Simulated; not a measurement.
# Ge: other elements on the same sites

The structure type of Ge is kept and its elements are changed: Ge → Hf; Ge → As. Wanted are volume, gap and formation energy of each.

Method: DFT r2SCAN, scalar-relativistic, plane waves, PAW.

5 further runs of the same task are left out: 1 that didn't finish, 4 set aside as unsound or not needed.

## (1) The structure to begin with

The structure is cubic, space group Fd-3m (No. 227). Conventional cell: a = 5.675 Å, b = 5.675 Å, c = 5.675 Å, α = 90.00°, β = 90.00°, γ = 90.00°. Around Ge (site symmetry -43m) lie 4 Ge at 2.46 Å.

Coordinates:

```cif
data_structure
_symmetry_space_group_name_H-M 'Fd-3m:1'
_symmetry_Int_Tables_number 227
_cell_length_a 5.6749
_cell_length_b 5.6749
_cell_length_c 5.6749
_cell_angle_alpha 90.000
_cell_angle_beta 90.000
_cell_angle_gamma 90.000
_cell_volume 182.75
loop_
_atom_site_label
_atom_site_type_symbol
_atom_site_symmetry_multiplicity
_atom_site_Wyckoff_symbol
_atom_site_fract_x
_atom_site_fract_y
_atom_site_fract_z
_atom_site_occupancy
Ge1 Ge 8 a 0.50000 0.00000 0.50000 1
```

It goes back to an entry of the Materials Project.

It is the result of an earlier relaxation at this level (volume 22.84 Å³/atom; gap on the mesh: 0.36 eV).

## (2) Swap Ge → Hf

The start of Hf: fractional positions of relaxed Ge, cell scaled by 1.293, a guess from tabulated radii.

## (3) Quick check of gap, pressure and forces (Hf)

Input file input.yaml:

```yaml
crystal:
  lattice:
    - [0.0, 3.669900657, 3.669900657]
    - [3.669900657, 0.0, 3.669900657]
    - [3.669900657, 3.669900657, 0.0]
  atoms:
    - { symbol: Hf, position: [0.5, 0.5, 0.5] }
    - { symbol: Hf, position: [0.75, 0.75, 0.75] }
basis:
  ecutwfc: 500
kpoints:
  mp_grid: { grid: [4, 4, 4] }
hamiltonian:
  xc: r2scan
scf:
  occupations: { method: gaussian, width: 0.1 }
output:
  forces: true
  stress: true
  eigenvalues: true
```

The run is started by

```console
$ dft run input.yaml --threads 1 --pin off --max-ram 2560MiB --backend cpu --events-out ev --progress --plain --runs-dir out
```

Standard output, cut to the lines that bear on the results:

```text
Warning: RAYON_NUM_THREADS=1 ignored (pool sized by the plan → 1); use --threads N
[...]
Pseudopotentials: kind: paw
Pseudopotential: Hf, paw, valence charge 26, recommended cutoff 500 eV (meta_gga), Hf.paw
Functional definition: r2SCAN
[...]
Crystal: 2 atoms, lattice volume = 98.854 Å³
Basis set: ecut = 500 eV, 2565 PW (Γ), exchange–correlation on 160×160×160 points (64 copies of the dense FFT grid, shifted against one another)
Bands: 32, of which v1, the nominal top of the filled ones, is band 26 counted from 1 (25 counted from 0)
Symmetry: 48 space group operations
Space group: Fd-3m (ITA 227), of the structure as read, at distance tolerance 4.6e-5 Å
k-points: 8 of 64
[...]
SCF iter   8: F=-31459.332789 eV  HF=-31459.332789 eV  |F-HF|=3.91e-9  |Δ(HF+E_count)|=   1.79e-7  Δρ=1.90e-6  dr2=3.32e-9  dr2_τ=5.10e-10  ethr=9.55e-11  ⟨swp⟩=3.0  Hψ=1079  notcnv=0
[...]
SCF converged after 8 iterations
Free energy (F): -31459.332789 eV
[...]
E sigma→0 (E₀):  -31459.309910 eV
Entropy (-TS):   -0.045758 eV (-22.879 meV/atom)
Fermi energy:    7.078548 eV
[...]
--- Forces (eV/Å), atoms counted from 1 ---
  atom   1  Hf    -0.00000000     0.00000000    -0.00000000
  atom   2  Hf     0.00000000     0.00000000     0.00000000
[...]
--- Stress (GPa, compression-positive) ---
       -7.161704       0.000000       0.000000
        0.000000      -7.161704       0.000000
        0.000000       0.000000      -7.161704
  P = ⅓ Tr σ = -7.1617 GPa (-71.617 kbar)
--- Band table (eV; the first three rows and the last of 8) ---
[...]
```

It took 4.8 s on 1 thread of Arm Neoverse V2, shared host; peak memory 0.58 GiB.

Read-out: pressure -7.2 GPa, largest force 0.00 eV/Å, gap on this mesh none (metal). The gap decides the next run's mesh: 10×10×10 points.

## (4) The relaxation (Hf)

input.yaml: that of step 3 with these lines changed.

```diff
@@ -11,3 +11,3 @@
 kpoints:
-  mp_grid: { grid: [4, 4, 4] }
+  mp_grid: { grid: [10, 10, 10] }
 hamiltonian:
@@ -20 +20,6 @@
   eigenvalues: true
+relax:
+  adjacent_minimum: "off"
+  f_tol: 0.01
+  max_steps: 60
+  cell: { stress_tol: 0.1 }
```

The run is started by

```console
$ dft run input.yaml --threads 1 --pin off --max-ram 2560MiB --backend cpu --events-out ev --progress --plain --runs-dir out
```

Standard output:

```text
Warning: RAYON_NUM_THREADS=1 ignored (pool sized by the plan → 1); use --threads N
Engine: dft, aarch64-unknown-linux-gnu
Pseudopotentials: kind: paw
Pseudopotential: Hf, paw, valence charge 26, recommended cutoff 500 eV (meta_gga), Hf.paw
Functional definition: r2SCAN
  parameter k0 = 0.174
  parameter k1 = 0.065
  parameter a1 = 4.9479
  exchange = r2scan_x(k0 = k0, k1 = k1, a1 = a1)
  correlation = r2scan_c
Crystal: 2 atoms, lattice volume = 98.854 Å³
Basis set: ecut = 500 eV, 2565 PW (Γ), exchange–correlation on 160×160×160 points (64 copies of the dense FFT grid, shifted against one another)
Bands: 32, of which v1, the nominal top of the filled ones, is band 26 counted from 1 (25 counted from 0)
Symmetry: 48 space group operations
Space group: Fd-3m (ITA 227), of the structure as read, at distance tolerance 4.6e-5 Å
k-points: 47 of 1000
Non-local potential: Hf, projectors of the file, l = 0: 3, l = 1: 2, l = 2: 2, l = 3: 3
PAW form: soft (Blöchl's): semilocal exchange-correlation on the pseudo side does not see the compensation charge
PAW frozen core: Hf, regenerated for the run's functional (the file was generated under x = pbe(κ = 0.804, μ = 0.2195149727645171), c = pbe(β = 0.06672455060314922))
PAW one-centre angular grid: Hf, 974 points (default); XC on 160 Gauss nodes
Initial density: superposition of atomic densities (neutral atoms: chi_scale 0, normalization atom), corrected by the library's trained network
Initial wavefunctions: pseudopotential atomic-orbital guess
Functional: x = r2scan, c = r2scan; τ floored in thin density (d = 2e-4 eV/Å³)
SCF iter   1: F=—  HF=-31459.338724 eV  |F-HF|=—  |Δ(HF+E_count)|=         —  Δρ=7.18e-3  dr2=5.34e-2  dr2_τ=1.68e-2  ethr=1.77e-3  ⟨swp⟩=3.8  Hψ=4780  notcnv=0
preconditioner: auto → LDOS  [metal: Δε(μ)=0.001 eV  Ē_g=12.074 eV  σ=0.100 eV  W_gap=0.01  n_scr=26 (ndim 8)  ℏωp=22.4 eV  f_vac=0.185  D(μ)=6.53/eV (n_scr^D=64)  β→1.0]
SCF iter   2: F=—  HF=-31459.400793 eV  |F-HF|=—  |Δ(HF+E_count)|=   6.21e-2  Δρ=7.67e-3  dr2=4.36e-2  dr2_τ=1.30e-2  ethr=1.03e-4  ⟨swp⟩=3.0  Hψ=4039  notcnv=0  defer=3
SCF iter   3: F=—  HF=-31459.329749 eV  |F-HF|=—  |Δ(HF+E_count)|=   7.10e-2  Δρ=2.13e-3  dr2=4.43e-3  dr2_τ=1.61e-4  ethr=8.38e-5  ⟨swp⟩=2.0  Hψ=3002  notcnv=0  defer=3
SCF iter   4: F=—  HF=-31459.331116 eV  |F-HF|=—  |Δ(HF+E_count)|=   1.37e-3  Δρ=6.55e-4  dr2=8.26e-4  dr2_τ=3.82e-5  ethr=8.52e-6  ⟨swp⟩=2.0  Hψ=2680  notcnv=0  defer=3
SCF iter   5: F=—  HF=-31459.331042 eV  |F-HF|=—  |Δ(HF+E_count)|=   7.36e-5  Δρ=1.71e-4  dr2=4.11e-5  dr2_τ=4.01e-6  ethr=1.59e-6  ⟨swp⟩=2.0  Hψ=1705  notcnv=0  defer=3
SCF iter   6: F=—  HF=-31459.331106 eV  |F-HF|=—  |Δ(HF+E_count)|=   6.37e-5  Δρ=5.57e-5  dr2=9.74e-6  dr2_τ=2.05e-7  ethr=7.90e-8  ⟨swp⟩=2.0  Hψ=2650  notcnv=0  defer=3
SCF iter   7: F=-31459.331106 eV  HF=-31459.331106 eV  |F-HF|=6.05e-8  |Δ(HF+E_count)|=   4.64e-7  Δρ=7.51e-6  dr2=3.24e-8  dr2_τ=2.32e-9  ethr=1.92e-10  ⟨swp⟩=5.0  Hψ=7861  notcnv=0
SCF 1 converged in 7 iterations: F = -31459.331106 eV  dr2 = 3.24e-8
relax step   1: F+E_penalty+E_count = -31459.33110613 eV  Δ(F+E_penalty+E_count) = +0.000e0 eV  max|allowed force component| = 2.891e-18 eV/Å  Δτ_max = 0.0000 Å  P = -7.012 GPa  Ω = 98.854 Å³  (7 SCF iters, dr2 threshold 1.00e-7 eV, accepted)
Crystal: 2 atoms, lattice volume = 85.090 Å³
Basis set: ecut = 500 eV, 2109 PW (Γ), exchange–correlation on 160×160×160 points (64 copies of the dense FFT grid, shifted against one another)
Initial density: handed on by an earlier stage of this run
Initial wavefunctions: those handed on with the density
iter 1 solved again at ethr=3.06e-5 eV; its pass at ethr=3.10e-3 eV (dr2=1.59e-2 eV) is discarded
SCF iter   1: F=—  HF=-31459.050911 eV  |F-HF|=—  |Δ(HF+E_count)|=         —  Δρ=5.96e-3  dr2=1.63e-2  dr2_τ=5.88e-1  ethr=3.06e-5  ⟨swp⟩=2.0  Hψ=8414  notcnv=0
preconditioner: auto → LDOS  [metal: Δε(μ)=0.028 eV  Ē_g=11.690 eV  σ=0.100 eV  W_gap=0.16  n_scr=14 (ndim 8)  ℏωp=24.2 eV  f_vac=0.118  D(μ)=4.79/eV (n_scr^D=58)  β→1.0]
SCF iter   2: F=—  HF=-31459.863470 eV  |F-HF|=—  |Δ(HF+E_count)|=   8.13e-1  Δρ=2.23e-3  dr2=3.69e-3  dr2_τ=8.07e-4  ethr=3.06e-5  ⟨swp⟩=3.0  Hψ=3129  notcnv=0
SCF iter   3: F=—  HF=-31459.865870 eV  |F-HF|=—  |Δ(HF+E_count)|=   2.40e-3  Δρ=1.07e-3  dr2=1.09e-3  dr2_τ=1.03e-4  ethr=7.10e-6  ⟨swp⟩=2.0  Hψ=2402  notcnv=0
SCF iter   4: F=—  HF=-31459.866104 eV  |F-HF|=—  |Δ(HF+E_count)|=   2.34e-4  Δρ=6.06e-4  dr2=3.08e-4  dr2_τ=3.32e-5  ethr=2.10e-6  ⟨swp⟩=2.0  Hψ=2359  notcnv=0
SCF iter   5: F=—  HF=-31459.866218 eV  |F-HF|=—  |Δ(HF+E_count)|=   1.13e-4  Δρ=1.22e-4  dr2=2.56e-5  dr2_τ=3.57e-7  ethr=5.93e-7  ⟨swp⟩=2.0  Hψ=2652  notcnv=0
SCF iter   6: F=—  HF=-31459.866224 eV  |F-HF|=—  |Δ(HF+E_count)|=   6.76e-6  Δρ=8.71e-5  dr2=3.98e-6  dr2_τ=4.83e-7  ethr=4.93e-8  ⟨swp⟩=2.0  Hψ=1755  notcnv=0
SCF iter   7: F=—  HF=-31459.866227 eV  |F-HF|=—  |Δ(HF+E_count)|=   3.16e-6  Δρ=4.19e-5  dr2=8.31e-7  dr2_τ=6.42e-8  ethr=7.65e-9  ⟨swp⟩=3.0  Hψ=2788  notcnv=0
SCF iter   8: F=-31459.866228 eV  HF=-31459.866228 eV  |F-HF|=3.43e-8  |Δ(HF+E_count)|=   7.90e-7  Δρ=1.58e-5  dr2=1.55e-7  dr2_τ=9.26e-9  ethr=3.85e-10  ⟨swp⟩=6.0  Hψ=6476  notcnv=0
SCF 2 converged in 8 iterations: F = -31459.866228 eV  dr2 = 1.55e-7
relax step   2: F+E_penalty+E_count = -31459.86622829 eV  Δ(F+E_penalty+E_count) = -5.351e-1 eV  max|allowed force component| = 9.830e-17 eV/Å  Δτ_max = 0.0000 Å  P = -5.119 GPa  Ω = 85.090 Å³  energy of the carried Pulay correction = +3.944e-4 eV  (8 SCF iters, dr2 threshold 2.00e-7 eV, accepted)
Crystal: 2 atoms, lattice volume = 72.667 Å³
Basis set: ecut = 500 eV, 1837 PW (Γ), exchange–correlation on 160×160×160 points (64 copies of the dense FFT grid, shifted against one another)
iter 1 solved again at ethr=1.76e-5 eV; its pass at ethr=3.10e-3 eV (dr2=9.15e-3 eV) is discarded
SCF iter   1: F=—  HF=-31459.307080 eV  |F-HF|=—  |Δ(HF+E_count)|=         —  Δρ=5.87e-3  dr2=9.26e-3  dr2_τ=6.87e-1  ethr=1.76e-5  ⟨swp⟩=2.0  Hψ=8565  notcnv=0
preconditioner: auto → LDOS  [metal: Δε(μ)=0.010 eV  Ē_g=11.729 eV  σ=0.100 eV  W_gap=0.06  n_scr=14 (ndim 8)  ℏωp=26.1 eV  f_vac=0.055  D(μ)=4.66/eV (n_scr^D=58)  β→1.0]
SCF iter   2: F=—  HF=-31460.139524 eV  |F-HF|=—  |Δ(HF+E_count)|=   8.32e-1  Δρ=1.16e-3  dr2=9.91e-4  dr2_τ=4.12e-4  ethr=1.76e-5  ⟨swp⟩=3.0  Hψ=3187  notcnv=0
SCF iter   3: F=—  HF=-31460.141969 eV  |F-HF|=—  |Δ(HF+E_count)|=   2.44e-3  Δρ=8.27e-4  dr2=4.71e-4  dr2_τ=4.37e-5  ethr=1.91e-6  ⟨swp⟩=2.0  Hψ=2738  notcnv=0
SCF iter   4: F=—  HF=-31460.141591 eV  |F-HF|=—  |Δ(HF+E_count)|=   3.77e-4  Δρ=2.25e-4  dr2=3.00e-5  dr2_τ=1.67e-5  ethr=9.06e-7  ⟨swp⟩=2.0  Hψ=2738  notcnv=0
SCF iter   5: F=—  HF=-31460.141656 eV  |F-HF|=—  |Δ(HF+E_count)|=   6.43e-5  Δρ=1.24e-4  dr2=7.65e-6  dr2_τ=2.69e-7  ethr=5.78e-8  ⟨swp⟩=2.0  Hψ=2634  notcnv=0
SCF iter   6: F=—  HF=-31460.141672 eV  |F-HF|=—  |Δ(HF+E_count)|=   1.68e-5  Δρ=6.35e-5  dr2=1.68e-6  dr2_τ=1.56e-7  ethr=1.47e-8  ⟨swp⟩=2.0  Hψ=2660  notcnv=0
SCF iter   7: F=—  HF=-31460.141675 eV  |F-HF|=—  |Δ(HF+E_count)|=   2.24e-6  Δρ=2.95e-5  dr2=5.75e-7  dr2_τ=3.65e-8  ethr=3.22e-9  ⟨swp⟩=2.0  Hψ=2636  notcnv=0
SCF iter   8: F=-31460.141675 eV  HF=-31460.141675 eV  |F-HF|=9.76e-9  |Δ(HF+E_count)|=   2.83e-7  Δρ=3.22e-6  dr2=5.34e-9  dr2_τ=1.89e-9  ethr=3.85e-10  ⟨swp⟩=6.1  Hψ=6543  notcnv=0
SCF 3 converged in 8 iterations: F = -31460.141675 eV  dr2 = 5.34e-9
relax step   3: F+E_penalty+E_count = -31460.14167481 eV  Δ(F+E_penalty+E_count) = -2.754e-1 eV  max|allowed force component| = 1.619e-17 eV/Å  Δτ_max = 0.0000 Å  P = -1.838 GPa  Ω = 72.667 Å³  energy of the carried Pulay correction = +8.049e-4 eV  (8 SCF iters, dr2 threshold 2.00e-7 eV, accepted)
Crystal: 2 atoms, lattice volume = 67.188 Å³
Basis set: ecut = 500 eV, 1687 PW (Γ), exchange–correlation on 160×160×160 points (64 copies of the dense FFT grid, shifted against one another)
iter 1 solved again at ethr=6.39e-6 eV; its pass at ethr=3.10e-3 eV (dr2=3.32e-3 eV) is discarded
SCF iter   1: F=—  HF=-31459.890473 eV  |F-HF|=—  |Δ(HF+E_count)|=         —  Δρ=3.14e-3  dr2=3.49e-3  dr2_τ=1.80e-1  ethr=6.39e-6  ⟨swp⟩=2.0  Hψ=8172  notcnv=0
preconditioner: auto → LDOS  [metal: Δε(μ)=0.009 eV  Ē_g=11.751 eV  σ=0.100 eV  W_gap=0.05  n_scr=14 (ndim 8)  ℏωp=27.2 eV  f_vac=0.043  D(μ)=4.37/eV (n_scr^D=58)  β→1.0]
SCF iter   2: F=—  HF=-31460.172966 eV  |F-HF|=—  |Δ(HF+E_count)|=   2.82e-1  Δρ=1.12e-3  dr2=4.89e-4  dr2_τ=1.48e-4  ethr=6.39e-6  ⟨swp⟩=3.0  Hψ=3163  notcnv=0
SCF iter   3: F=—  HF=-31460.174044 eV  |F-HF|=—  |Δ(HF+E_count)|=   1.08e-3  Δρ=4.77e-4  dr2=1.31e-4  dr2_τ=1.27e-5  ethr=9.39e-7  ⟨swp⟩=2.0  Hψ=2655  notcnv=0
SCF iter   4: F=—  HF=-31460.174162 eV  |F-HF|=—  |Δ(HF+E_count)|=   1.18e-4  Δρ=2.12e-4  dr2=2.07e-5  dr2_τ=1.79e-6  ethr=2.51e-7  ⟨swp⟩=2.0  Hψ=2635  notcnv=0
SCF iter   5: F=—  HF=-31460.174207 eV  |F-HF|=—  |Δ(HF+E_count)|=   4.47e-5  Δρ=1.77e-4  dr2=2.26e-5  dr2_τ=2.23e-6  ethr=3.98e-8  ⟨swp⟩=2.0  Hψ=2730  notcnv=0  recentre
SCF iter   6: F=—  HF=-31460.174186 eV  |F-HF|=—  |Δ(HF+E_count)|=   2.10e-5  Δρ=3.45e-5  dr2=9.51e-7  dr2_τ=2.14e-8  ethr=3.98e-8  ⟨swp⟩=2.0  Hψ=2731  notcnv=0
SCF iter   7: F=-31460.174186 eV  HF=-31460.174186 eV  |F-HF|=5.14e-9  |Δ(HF+E_count)|=   3.39e-7  Δρ=5.90e-6  dr2=1.92e-8  dr2_τ=2.70e-9  ethr=3.85e-10  ⟨swp⟩=6.1  Hψ=6473  notcnv=0
SCF 4 converged in 7 iterations: F = -31460.174186 eV  dr2 = 1.92e-8
relax step   4: F+E_penalty+E_count = -31460.17418610 eV  Δ(F+E_penalty+E_count) = -3.251e-2 eV  max|allowed force component| = 9.946e-17 eV/Å  Δτ_max = 0.0000 Å  P = +0.063 GPa  Ω = 67.188 Å³  energy of the carried Pulay correction = +1.006e-3 eV  (7 SCF iters, dr2 threshold 2.00e-7 eV, accepted)
Basis set: ecut = 500 eV, 1687 PW (Γ), exchange–correlation on 144×144×144 points (64 copies of the dense FFT grid, shifted against one another)
Initial wavefunctions: pseudopotential atomic-orbital guess (no wavefunctions were taken with the density)
iter 1 solved again at ethr=2.09e-8 eV; its pass at ethr=3.10e-3 eV (dr2=1.08e-5 eV) is discarded
SCF iter   1: F=—  HF=-31460.173273 eV  |F-HF|=—  |Δ(HF+E_count)|=         —  Δρ=1.66e-4  dr2=9.37e-7  dr2_τ=1.10e-5  ethr=2.09e-8  ⟨swp⟩=4.0  Hψ=9691  notcnv=0
preconditioner: auto → LDOS  [metal: Δε(μ)=0.008 eV  Ē_g=11.764 eV  σ=0.100 eV  W_gap=0.05  n_scr=14 (ndim 8)  ℏωp=27.2 eV  f_vac=0.050  D(μ)=4.31/eV (n_scr^D=58)  β→1.0]
SCF iter   2: F=—  HF=-31460.173281 eV  |F-HF|=—  |Δ(HF+E_count)|=   8.05e-6  Δρ=3.21e-6  dr2=1.68e-9  dr2_τ=1.41e-9  ethr=1.80e-9  ⟨swp⟩=2.0  Hψ=2747  notcnv=0
SCF iter   3: F=—  HF=-31460.173281 eV  |F-HF|=—  |Δ(HF+E_count)|=   4.97e-8  Δρ=8.81e-6  dr2=4.27e-8  dr2_τ=7.69e-9  ethr=1.00e-12  ⟨swp⟩=8.0  Hψ=8752  notcnv=0
SCF iter   4: F=—  HF=-31460.173281 eV  |F-HF|=—  |Δ(HF+E_count)|=   7.33e-8  Δρ=1.57e-6  dr2=1.12e-9  dr2_τ=4.96e-10  ethr=3.23e-12  ⟨swp⟩=3.0  Hψ=3924  notcnv=0
SCF iter   5: F=-31460.173281 eV  HF=-31460.173281 eV  |F-HF|=7.28e-12  |Δ(HF+E_count)|=   1.16e-9  Δρ=1.51e-7  dr2=1.81e-11  dr2_τ=8.99e-13  ethr=1.00e-12  ⟨swp⟩=3.3  Hψ=6860  notcnv=0
SCF 5 converged in 5 iterations: F = -31460.173281 eV  dr2 = 1.81e-11
relax step   5: F+E_penalty+E_count = -31460.17328053 eV  Δ(F+E_penalty+E_count) = +9.056e-4 eV  max|allowed force component| = 1.156e-16 eV/Å  Δτ_max = 0.0000 Å  P = +0.063 GPa  Ω = 67.188 Å³  stress off target by 6.34e-2 GPa  SCF on the basis re-selected at this cell (its energy is not comparable with the rows above)  (5 SCF iters)
basis re-selected at this cell: Δ(F+E_penalty+E_count) = +9.056e-4 eV, ΔP = +0.000 GPa vs the last step (what re-selecting the basis moved, of the pressure what is left beyond the Pulay correction that the steps carried, after the strain that the cell walked since its last selection, with what the two solves' SCF thresholds leave and, on support functions, any second-order correction that the steps lacked; it is no measure of the basis error at this ecutwfc). The dense FFT grid was sized anew with the basis: this SCF ran on 36×36×36 points, the steps before it on 40×40×40, so part of this shift can come from that change (see relax.cell in the input reference). This SCF's stress stands 6.34e-2 GPa from its target on what of the cell is left free (relax.cell.stress_tol is 1.00e-1 GPa) and its largest allowed force component is 1.16e-16 eV/Å (relax.f_tol is 1.00e-2 eV/Å): within both
SCF converged after 5 iterations
Free energy (F): -31460.173281 eV
Harris-Foulkes:  -31460.173281 eV  (|F-HF|=7.28e-12)
Internal energy: -31460.151714 eV  (E = F + TS)
E sigma→0 (E₀):  -31460.162497 eV
Entropy (-TS):   -0.021567 eV (-10.783 meV/atom)
Fermi energy:    11.666965 eV
--- Per-component energies (eV) ---
  E_band       = -381.778133
  E_kinetic    = 853.356449
  E_local      = -13422.856079  (includes V_loc(G=0)·N_el)
  E_nonlocal   = -2497.006638
  E_hartree    = 6201.713740
  E_xc         = -564.836363
  E_vxc        = -585.500921  (∫ρ·V_xc dr)
  E_paw        = -13905.751514  (= ΣΔE_a)
  E_vpaw       = 2836.657095  (= ΣTr[D̂ρ^β])
  E_aug_tail   = -0.000002  (compensation charges beyond the density's cutoff)
  E_vtau       = 30.144773  (kinetic-family band-sum trace: ∫τ·v_τ [+ j·A + Jᵃ·Aᵃ] dr)
  E_ewald      = -8125.414352
  E_core_change = 0.643044  (= ΣΔE_core)
  E_smearing   = -0.021567  (= −TS)
  E_closure    = 0.000000  (closes the sum)
  Σ components = -31460.173281   (vs F -31460.173281, Δ=0.00e0)
--- Forces (eV/Å), atoms counted from 1 ---
  atom   1  Hf     0.00000000     0.00000000     0.00000000
  atom   2  Hf    -0.00000000    -0.00000000    -0.00000000
  max |Σ_I F_I| component: 2.78e-17 eV/Å
--- Stress (GPa, compression-positive) ---
        0.063374       0.000000       0.000000
        0.000000       0.063374       0.000000
        0.000000       0.000000       0.063374
  P = ⅓ Tr σ = 0.0634 GPa (0.634 kbar)
--- Band table (eV; the first three rows and the last of 47) ---
  k-point 0: bands = ["-52.1640", "-51.9567", "-20.4683", "-20.4683", "-20.4683", "-19.7887", "-19.7887", "-19.7887", "-0.6066", "-0.5662", "-0.5662", "-0.5662", "-0.5404", "-0.5404", "-0.5404", "-0.4948", "-0.4948", "-0.4948", "-0.4763", "-0.4763", "-0.4763", "-0.4659", "6.2004", "11.2577", "11.2577", "11.7994", "11.7994", "11.7994", "13.8931", "13.8931", "13.8931", "17.7665"]
  k-point 1: bands = ["-52.1602", "-51.9605", "-20.4761", "-20.4761", "-20.4672", "-19.7912", "-19.7805", "-19.7805", "-0.6049", "-0.5662", "-0.5662", "-0.5660", "-0.5409", "-0.5383", "-0.5383", "-0.4972", "-0.4972", "-0.4951", "-0.4766", "-0.4766", "-0.4764", "-0.4669", "6.3483", "11.1590", "11.1590", "11.7693", "11.9736", "11.9736", "13.5788", "13.8746", "13.8746", "17.7277"]
  k-point 2: bands = ["-52.1497", "-51.9712", "-20.4957", "-20.4957", "-20.4647", "-19.7974", "-19.7598", "-19.7598", "-0.6002", "-0.5656", "-0.5654", "-0.5654", "-0.5425", "-0.5341", "-0.5341", "-0.5025", "-0.5025", "-0.4962", "-0.4782", "-0.4782", "-0.4767", "-0.4697", "6.7746", "11.0604", "11.0604", "11.7064", "12.2145", "12.2145", "12.8228", "13.9097", "13.9097", "17.5945"]
  k-point 46: bands = ["-52.0608", "-52.0608", "-20.6195", "-20.6195", "-20.1369", "-20.1369", "-19.6332", "-19.6332", "-0.5721", "-0.5721", "-0.5511", "-0.5511", "-0.5430", "-0.5430", "-0.5215", "-0.5215", "-0.5062", "-0.5062", "-0.4921", "-0.4921", "-0.4787", "-0.4787", "10.2350", "10.2350", "10.4844", "10.4844", "12.4968", "12.4968", "13.0336", "13.0336", "16.0252", "16.0252"]
--- Relaxed structure (4 steps of the walk, 4 accepted, 1 SCFs on fresh bases) ---
  F+E_penalty+E_count = -31460.17328053 eV   max|allowed force component| = 1.156e-16 eV/Å   (the final SCF, on the basis selected at the relaxed cell)
  cell:  # Å, volume = 67.1879 Å³
    - [3.261038101053177e-33, 3.2266635047447028, 3.2266635047447028]
    - [3.2266635047447028, 1.3247967285528536e-33, 3.2266635047447028]
    - [3.2266635047447028, 3.2266635047447028, 1.452181029375243e-33]
  atoms:
    - { symbol: Hf, position: [0.49999999999999994, 0.49999999999999994, 0.49999999999999994] }
    - { symbol: Hf, position: [0.7499999999999999, 0.7499999999999999, 0.7499999999999999] }
```

It took 79 s on 1 thread of Arm Neoverse V2, shared host; peak memory 0.71 GiB.

Step by step:

```csv
step,E - E(step 1) (eV/cell),largest force component (eV/Å),pressure (GPa),volume (Å³)
1,0.0000,0.0000,-7.01,98.85
2,-0.5351,0.0000,-5.12,85.09
3,-0.8106,0.0000,-1.84,72.67
4,-0.8431,0.0000,0.06,67.19
5,-0.8422,0.0000,0.06,67.19
```

Step 1 is the start. Step 5 repeats the geometry before it on a plane-wave basis chosen anew for that cell, so its energy need not be comparable with the rows above.

Lengths and angles in the start's conventional setting:

|  | before | after | change |
| --- | --- | --- | --- |
| a (Å) | 7.340 | 6.453 | -12.1 % |
| b (Å) | 7.340 | 6.453 | -12.1 % |
| c (Å) | 7.340 | 6.453 | -12.1 % |
| volume (Å³/atom) | 49.43 | 33.59 | -32.0 % |
| shortest distance (Å) | 3.178 | 2.794 | -12.1 % |
| space group (0.01 Å) | Fd-3m | Fd-3m | same |

The run keeps the 48 symmetry operations of the start, so it could not have lowered the symmetry.

(Part 1 of 3 ends here.)
